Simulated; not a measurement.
# LiPb: stress in a strained cell

LiPb is deformed so: equal xy, yz and zx engineering shear strains of -2 %. What stress and forces result, by LAPW, PAW and all-electron datasets made for the crystal?

Method: DFT LDA, scalar-relativistic.

## (1) Starting point

The structure is cubic, space group Pm-3m (No. 221). The conventional cell has a = 3.522 Å, b = 3.522 Å, c = 3.522 Å, α = 90.00°, β = 90.00°, γ = 90.00°. Li (site symmetry m-3m) is surrounded by 8 Pb at 3.05 Å. Around Pb (site symmetry m-3m) lie 8 Li at 3.05 Å.

Structure file:

```cif
data_structure
_symmetry_space_group_name_H-M 'P 1'
_symmetry_Int_Tables_number 1
_cell_length_a 3.5220
_cell_length_b 3.5220
_cell_length_c 3.5220
_cell_angle_alpha 90.000
_cell_angle_beta 90.000
_cell_angle_gamma 90.000
_cell_volume 43.69
loop_
_atom_site_label
_atom_site_type_symbol
_atom_site_fract_x
_atom_site_fract_y
_atom_site_fract_z
_atom_site_occupancy
Li1 Li 0.50000 0.50000 0.50000 1
Pb1 Pb 0.00000 0.00000 0.00000 1
```

Atoms are numbered in the order of the input: Li1, Pb2.

## (2) The deformed structure

Space group Pm-3m before, R-3m after.

## (3) LAPW, all electrons

The input, input.yaml:

```yaml
crystal:
  lattice:
    - [3.522, -0.03522, -0.03522]
    - [-0.03522, 3.522, -0.03522]
    - [-0.03522, -0.03522, 3.522]
  atoms:
    - { symbol: Li, position: [0.5, 0.5, 0.5] }
    - { symbol: Pb, position: [0.0, 0.0, 0.0] }
kpoints:
  mp_grid: { grid: [10, 10, 10] }
  band_path:
    path:
      - [0.0, 0.0, 0.0]
      - [0.5, 0.0, 0.0]
      - [0.5, -0.5, 0.5]
      - [0.4804921086, -0.5195078914, 0.4804921086]
      - [0.4804921086, 0.4804921086, 0.4804921086]
      - [0.0, 0.0, 0.0]
      - [0.5, -0.5, 0.0]
    npoints: 5
scf:
  occupations: { method: fermi_dirac, width: 0.03 }
hamiltonian:
  xc: lda
  pseudopotentials: { kind: all_electron, lapw: { basis_error: 0.0005 } }
output:
  forces: true
  stress: true
  eigenvalues: true
```

Started as:

```bash
$ dft run input.yaml --threads 1 --pin off --max-ram 3072MiB --backend cpu --events-out ev --progress --plain --runs-dir out
```

What it wrote, cut to the lines that bear on the results:

```text
LAPW: plane waves up to 6.568 Å⁻¹, error target 5.0e-4 eV per atom; small_component_spin mean_spin; Li in spheres of 1.228 Å, 3 of its electrons in bands, Dirac shells []; Pb in spheres of 1.761 Å, 36 of its electrons in bands, Dirac shells []
[...]
Pseudopotentials: kind: all_electron
Pseudopotential: Li, LAPW, valence charge 3, Koelling and Harmon's equation, gaussian nucleus
Pseudopotential: Pb, LAPW, valence charge 36, Koelling and Harmon's equation, gaussian nucleus
Functional definition: SPW92
[...]
Crystal: 2 atoms, lattice volume = 43.675 Å³
Basis set: ecut = 164.3797893847331 eV, 203 PW (Γ), exchange–correlation at level 2
Bands: 24, of which v1, the nominal top of the filled ones, is band 20 counted from 1 (19 counted from 0)
Symmetry: 12 space group operations
Space group: R-3m (ITA 166), of the structure as read, at distance tolerance 3.5e-5 Å
k-points: 116 of 1000
[...]
SCF iter   1: F=—  HF=-567965.116273 eV  |F-HF|=—  |Δ(HF+E_count)|=         —  Δρ=3.30e-3  dr2=3.40e-3  ethr=8.71e-6  ⟨swp⟩=3.8  Hψ=19006  notcnv=0
[...]
SCF iter   8: F=-567965.060047 eV  HF=-567965.060047 eV  |F-HF|=2.44e-9  |Δ(HF+E_count)|=   4.07e-8  Δρ=7.73e-6  dr2=3.62e-8  ethr=3.27e-9  ⟨swp⟩=2.0  Hψ=8074  notcnv=0
[...]
NSCF: frozen V_eff on 31 k-points
SCF converged after 8 iterations
Free energy (F): -567965.060047 eV
[...]
E sigma→0 (E₀):  -567965.059346 eV
Entropy (-TS):   -0.001402 eV (-0.701 meV/atom)
Fermi energy:    11.251626 eV
[...]
--- Forces (eV/Å), atoms counted from 1 ---
  atom   1  Li     0.00000000    -0.00000000     0.00000000
  atom   2  Pb     0.00000000     0.00000000     0.00000000
[...]
--- Stress (GPa, compression-positive) ---
       -2.003136       0.327413       0.327413
        0.327413      -2.003136       0.327413
        0.327413       0.327413      -2.003136
  P = ⅓ Tr σ = -2.0031 GPa (-20.031 kbar)
--- Band table (eV; the first three rows and the last of 116) ---
  k-point 0: bands = ["-128.1453", "-117.2864", "-117.2860", "-117.2818", "-117.2818", "-117.2804", "-117.2804", "-117.2803", "-69.8365", "-69.8365", "-69.8300", "-34.3876", "-5.5046", "-5.5046", "-5.2477", "-5.2450", "-5.2450", "0.7113", "13.4223", "13.6433", "13.6433", "16.9015", [...]
[...]
```

Run time: 20 s. Hardware: 1 thread of Arm Neoverse V2, shared host; peak memory 0.38 GiB.

In short: pressure -2.00 GPa; no gap.

## (4) PAW with frozen cores

The input, input.yaml:

```yaml
crystal:
  lattice:
    - [3.522, -0.03522, -0.03522]
    - [-0.03522, 3.522, -0.03522]
    - [-0.03522, -0.03522, 3.522]
  atoms:
    - { symbol: Li, position: [0.5, 0.5, 0.5] }
    - { symbol: Pb, position: [0.0, 0.0, 0.0] }
kpoints:
  mp_grid: { grid: [10, 10, 10] }
scf:
  occupations: { method: fermi_dirac, width: 0.03 }
hamiltonian:
  xc: lda
  pseudopotentials: { kind: paw }
output:
  forces: true
  stress: true
  eigenvalues: true
  efg: { contact_densities: true }
  write_density: true
  write_potential: true
  elf: true
  volumetric_format: npy
```

Started as:

```bash
$ dft run input.yaml --threads 1 --pin off --max-ram 3072MiB --backend cpu --events-out ev --progress --plain --runs-dir out
```

What it wrote:

```text
Pb: output.efg is read without spin–orbit coupling, which moves field gradients at and beside such atoms by some per cent and up to a factor of two; PAW files take it under magnetization.noncollinear and magnetization.spin_orbit
Engine: dft
Pseudopotentials: kind: paw
Pseudopotential: Li, paw, valence charge 3, recommended cutoff 420 eV (normal)
Pseudopotential: Pb, paw, valence charge 14, recommended cutoff 420 eV (normal)
[... 1 set-up line as earlier in the session ...]
  exchange = slater_x
  correlation = pw_c
Crystal: 2 atoms, lattice volume = 43.675 Å³
Basis set: ecut = 420 eV, 865 PW (Γ)
Bands: 13, of which v1, the nominal top of the filled ones, is band 9 counted from 1 (8 counted from 0)
[... 2 set-up lines as earlier in the session ...]
k-points: 116 of 1000
Non-local potential: Li, projectors of the file, l = 0: 3, l = 1: 2, l = 2: 1
Non-local potential: Pb, projectors of the file, l = 0: 2, l = 1: 2, l = 2: 2, l = 3: 2
PAW form: soft (Blöchl's): semilocal exchange-correlation on the pseudo side does not see the compensation charge
PAW frozen core: Pb, regenerated for the run's functional, and the local potential with it (the file was generated under x = pbe(κ = 0.804, μ = 0.2195149727645171), c = pbe(β = 0.06672455060314922))
PAW one-centre angular grid: Li, 110 points (default); XC on 64 Gauss nodes
PAW one-centre angular grid: Pb, 590 points (default); XC on 64 Gauss nodes
Initial density: superposition of atomic densities (neutral atoms: chi_scale 0, normalization atom), corrected by the library's trained network
Initial wavefunctions: pseudopotential atomic-orbital guess
Functional: x = slater, c = lda
SCF iter   1: F=—  HF=-11804.652523 eV  |F-HF|=—  |Δ(HF+E_count)|=         —  Δρ=5.33e-3  dr2=6.10e-3  ethr=1.77e-3  ⟨swp⟩=5.6  Hψ=8626  notcnv=0
preconditioner: auto → none  [metal: Δε(μ)=0.032 eV  Ē_g=17.783 eV  σ=0.030 eV  W_gap=0.24  n_scr=6 (ndim 8)  ℏωp=21.8 eV  f_vac=0.000  D(μ)=0.46/eV (n_scr^D=0)  sad-step TF]
SCF iter   2: F=—  HF=-11804.647764 eV  |F-HF|=—  |Δ(HF+E_count)|=   4.76e-3  Δρ=2.56e-3  dr2=1.59e-3  ethr=3.59e-5  ⟨swp⟩=2.0  Hψ=3889  notcnv=0  defer=39
SCF iter   3: F=—  HF=-11804.646497 eV  |F-HF|=—  |Δ(HF+E_count)|=   1.27e-3  Δρ=1.89e-4  dr2=9.95e-6  ethr=9.33e-6  ⟨swp⟩=2.0  Hψ=2882  notcnv=0  defer=39
SCF iter   4: F=—  HF=-11804.646499 eV  |F-HF|=—  |Δ(HF+E_count)|=   1.61e-6  Δρ=7.87e-5  dr2=1.94e-6  ethr=5.86e-8  ⟨swp⟩=2.3  Hψ=2456  notcnv=0  defer=39
iter 5 did not close the SCF: its close was put off for the readings that it lacked (scf_convergence_deferred on its scf_iter line)
SCF iter   5: F=-11804.646499 eV  HF=-11804.646499 eV  |F-HF|=1.00e-7  |Δ(HF+E_count)|=   9.88e-8  Δρ=1.87e-5  dr2=6.59e-8  ethr=1.14e-8  ⟨swp⟩=2.0  Hψ=2265  notcnv=0  defer=39
SCF iter   6: F=-11804.646499 eV  HF=-11804.646499 eV  |F-HF|=6.28e-10  |Δ(HF+E_count)|=   1.10e-7  Δρ=1.26e-6  dr2=9.58e-10  ethr=3.88e-10  ⟨swp⟩=7.7  Hψ=8861  notcnv=0
SCF 1 converged in 6 iterations: F = -11804.646499 eV  dr2 = 9.58e-10
SCF converged after 6 iterations
Free energy (F): -11804.646499 eV
Harris-Foulkes:  -11804.646499 eV  (|F-HF|=6.28e-10)
Internal energy: -11804.645099 eV  (E = F + TS)
E sigma→0 (E₀):  -11804.645799 eV
Entropy (-TS):   -0.001400 eV (-0.700 meV/atom)
Fermi energy:    8.036669 eV
--- Per-component energies (eV) ---
  E_band       = -142.574620
  E_kinetic    = 312.908515
  E_local      = -1239.814209  (includes V_loc(G=0)·N_el)
  E_nonlocal   = 320.415262
  E_hartree    = 480.973914
  E_xc         = -229.789002
  E_vxc        = -147.504763  (∫ρ·V_xc dr)
  E_paw        = -10122.427918  (= ΣΔE_a)
  E_vpaw       = -350.526145  (= ΣTr[D̂ρ^β])
  E_aug_tail   = 0.000061  (compensation charges beyond the density's cutoff)
  E_ewald      = -1326.834009
  E_core_change = -0.077714  (= ΣΔE_core)
  E_smearing   = -0.001400  (= −TS)
  E_closure    = 0.000000  (closes the sum)
  Σ components = -11804.646499   (vs F -11804.646499, Δ=0.00e0)
--- Forces (eV/Å), atoms counted from 1 ---
  atom   1  Li    -0.00000000     0.00000000     0.00000000
  atom   2  Pb     0.00000000     0.00000000     0.00000000
  max |Σ_I F_I| component: 2.76e-30 eV/Å
--- Stress (GPa, compression-positive) ---
       -2.012907       0.327407       0.327407
        0.327407      -2.012907       0.327407
        0.327407       0.327407      -2.012907
  P = ⅓ Tr σ = -2.0129 GPa (-20.129 kbar)
--- PAW observables at the nuclei: V_zz in 10²¹ V/m², potentials from the cell's mean, atoms counted from 1 ---
  atom   1  Li V_zz =    -0.012466   η = 0.0000   by run symmetry: allowed
            electrostatic potential = -170.327215 V   contact ρ = 91.349048 e/Å³
  atom   2  Pb V_zz =    -7.081629   η = 0.0000   by run symmetry: allowed
            electrostatic potential = -17478.108662 V   contact ρ = 16468940.656772 e/Å³
--- Band table (eV; the first three rows and the last of 116) ---
  k-point 0: bands = ["-37.5716", "-8.7202", "-8.7202", "-8.4634", "-8.4610", "-8.4610", "-2.5032", "10.2077", "10.4286", "10.4286", "13.6805", "14.6995", "14.6995"]
  k-point 1: bands = ["-37.5715", "-8.7187", "-8.6983", "-8.4706", "-8.4688", "-8.4610", "-2.4037", "9.2841", "10.4280", "10.5662", "13.8771", "14.7850", "15.7602"]
  k-point 2: bands = ["-37.5711", "-8.7149", "-8.6412", "-8.4911", "-8.4890", "-8.4593", "-2.1137", "7.5010", "10.8293", "10.9678", "13.9639", "15.0415", "17.9298"]
  k-point 115: bands = ["-37.5675", "-8.6408", "-8.6408", "-8.6378", "-8.3289", "-8.3289", "2.2793", "7.4103", "7.4103", "7.6486", "10.5723", "10.5723", "10.8327"]
```

It took 5.9 s on 1 thread of Arm Neoverse V2, shared host; peak memory 0.4 GiB.

This run gives: pressure -2.01 GPa; no gap; Vzz Li1 -0.01 (η = 0.00), Pb2 -7.08 (η = 0.00) (10²¹ V/m²).

The fields are shown in the conventional cell of this run's space group, carried over from its grid by interpolation.

Density in a lattice plane of the grid's cell (edges 5.03 and 5.98 Å, at 0.000 of the third edge), which holds Li and Pb.

Ten even steps from '0' (0.06 e/Å³) to '9' (10.35 e/Å³):
```
75310000000000000135
32100000000000000012
10000000000000000000
00000000000000000000
00000000000000000000
00000000000000000000
00000000000000000000
00000000000000000000
42000000000000000002
95100000000000000015
42000000000000000002
00000000000000000000
00000000000000000000
00000000000000000000
00000000000000000000
00000000000000000000
10000000000000000000
32100000000000000012
75310000000000000135
97410000000000000147
```
Columns run along the first of these edges and rows up along the second, over one cell in 20 and 20 even steps from the bottom left corner. Atoms in the plane (fractional): Li at (1.00, 0.50), Pb at (0.00, 0.00).

ELF in the same plane.

Ten even steps from ' ' (0.00) to '@' (1.00):
```
    ::--------::::::::::::::--------::  
::::----------::::::::::::::----------::
------------::::::::--::::::::----------
------------::::----------::::----------
====------::::--------------::::------==
::::::::::::::--------------::::::::::::
      ..::::::--------------::::::..    
....    ..::::--------------::::..    ..
@@%%--    ::::::::::::::::::::::    --%%
@@@@++    ..::::::::::::::::::..    ++@@
@@%%--    ::::::::::::::::::::::    --%%
....    ..::::--------------::::..    ..
      ..::::::--------------::::::..    
::::::::::::::--------------::::::::::::
====------::::--------------::::------==
------------::::----------::::----------
------------::::::::--::::::::----------
::::----------::::::::::::::----------::
    ::--------::::::::::::::--------::  
    ..----------::::::::::----------..  
```
Columns run along the first of these edges and rows up along the second, over one cell in 20 and 20 even steps from the bottom left corner. Atoms in the plane (fractional): Li at (1.00, 0.50), Pb at (0.00, 0.00).

Both are smooth fields of the valence electrons: close to the nuclei they are not physical.

## (5) Datasets made for this crystal

input.yaml, as its differences from that of step 4:

```diff
@@ -14,3 +14,3 @@
   xc: lda
-  pseudopotentials: { kind: paw }
+  pseudopotentials: { kind: all_electron, datasets: crystal }
 output:
@@ -20,5 +20 @@
   efg: { contact_densities: true }
-  write_density: true
-  write_potential: true
-  elf: true
-  volumetric_format: npy
```

Started as:

```bash
$ dft run input.yaml --threads 1 --pin off --max-ram 3072MiB --backend cpu --events-out ev --progress --plain --runs-dir out
```

What it wrote, cut to the lines that bear on the results:

```text
[...]
band count auto-derived: 14 (N_el = 15.0; filled up to band 8; 12 by the electrons, moments and atoms)
Pb: output.efg is read without spin–orbit coupling, which moves field gradients at and beside such atoms by some per cent and up to a factor of two; PAW files take it under magnetization.noncollinear and magnetization.spin_orbit
[...]
[... 1 set-up line as earlier in the session ...]
Pseudopotential: Li, paw, valence charge 1, recommended cutoff 260 eV (normal), Koelling and Harmon's equation, gaussian nucleus
Pseudopotential: Pb, paw, valence charge 14, recommended cutoff 260 eV (normal), Koelling and Harmon's equation, gaussian nucleus
[... 1 set-up line as earlier in the session ...]
[...]
Crystal: 2 atoms, lattice volume = 43.675 Å³
Basis set: ecut = 260 eV, 425 PW (Γ)
Bands: 14, of which v1, the nominal top of the filled ones, is band 8 counted from 1 (7 counted from 0)
[... 1 set-up line as earlier in the session ...]
[...]
--- Forces (eV/Å), atoms counted from 1 ---
  atom   1  Li    -0.00000000     0.00000000    -0.00000000
  atom   2  Pb     0.00000000     0.00000000    -0.00000000
[...]
--- Stress (GPa, compression-positive) ---
       -2.003213       0.327386       0.327386
        0.327386      -2.003213       0.327386
        0.327386       0.327386      -2.003213
  P = ⅓ Tr σ = -2.0032 GPa (-20.032 kbar)
--- PAW observables at the nuclei: V_zz in 10²¹ V/m², potentials from the cell's mean, atoms counted from 1 ---
  atom   1  Li V_zz =    -0.012352   η = 0.0000   by run symmetry: allowed
            electrostatic potential = -169.978326 V   contact ρ = 91.355412 e/Å³
  atom   2  Pb V_zz =    -7.034182   η = 0.0000   by run symmetry: allowed
            electrostatic potential = -17471.377836 V   contact ρ = 16457159.405457 e/Å³
--- Band table (eV; the first three rows and the last of 116) ---
  k-point 0: bands = ["-5.5047", "-5.5047", "-5.2479", "-5.2449", "-5.2449", "0.7113", "13.4223", "13.6433", "13.6433", "16.9016", "17.9140", "17.9140"]
[...]
```

Run time: 11 s. Hardware: 1 thread of Arm Neoverse V2, shared host; peak memory 0.45 GiB.

Read from it: pressure -2.00 GPa; no gap; Vzz Li1 -0.01 (η = 0.00), Pb2 -7.03 (η = 0.00) (10²¹ V/m²).

## (6) Stress and forces compared

Stress (GPa, compression positive):

```tsv
method	xx	yy	zz	yz	xz	xy
LAPW	-2.00	-2.00	-2.00	0.33	0.33	0.33
PAW	-2.01	-2.01	-2.01	0.33	0.33	0.33
crystal datasets	-2.00	-2.00	-2.00	0.33	0.33	0.33
```

| method | pressure (GPa) | Vzz Li1 (10²¹ V/m²) | Vzz Pb2 (10²¹ V/m²) | SCF cycles, all passes |
| --- | --- | --- | --- | --- |
| LAPW | -2.00 | – | – | 8 |
| PAW | -2.01 | -0.01 | -7.08 | 6 |
| crystal datasets | -2.00 | -0.01 | -7.03 | 8 |

## (7) What came out

```
                                 quantity                                              value
                                 pressure  LAPW -2.00, PAW -2.01, crystal datasets -2.00 GPa
largest shear or deviatoric stress (LAPW)                                           0.33 GPa
```

**Reading.** The largest part of the stress beyond the pressure is 0.33 GPa in size; the atoms are carried along and not relaxed. No run of the undeformed cell stands beside it, so the pressure holds what the given cell had before the change. PAW: stress within 0.01 GPa of LAPW. Crystal datasets: stress within 0.01 GPa of LAPW. Spin-orbit coupling is left out, though the cell holds Pb; in elements this heavy it can shift bands and gaps by tenths of an eV.
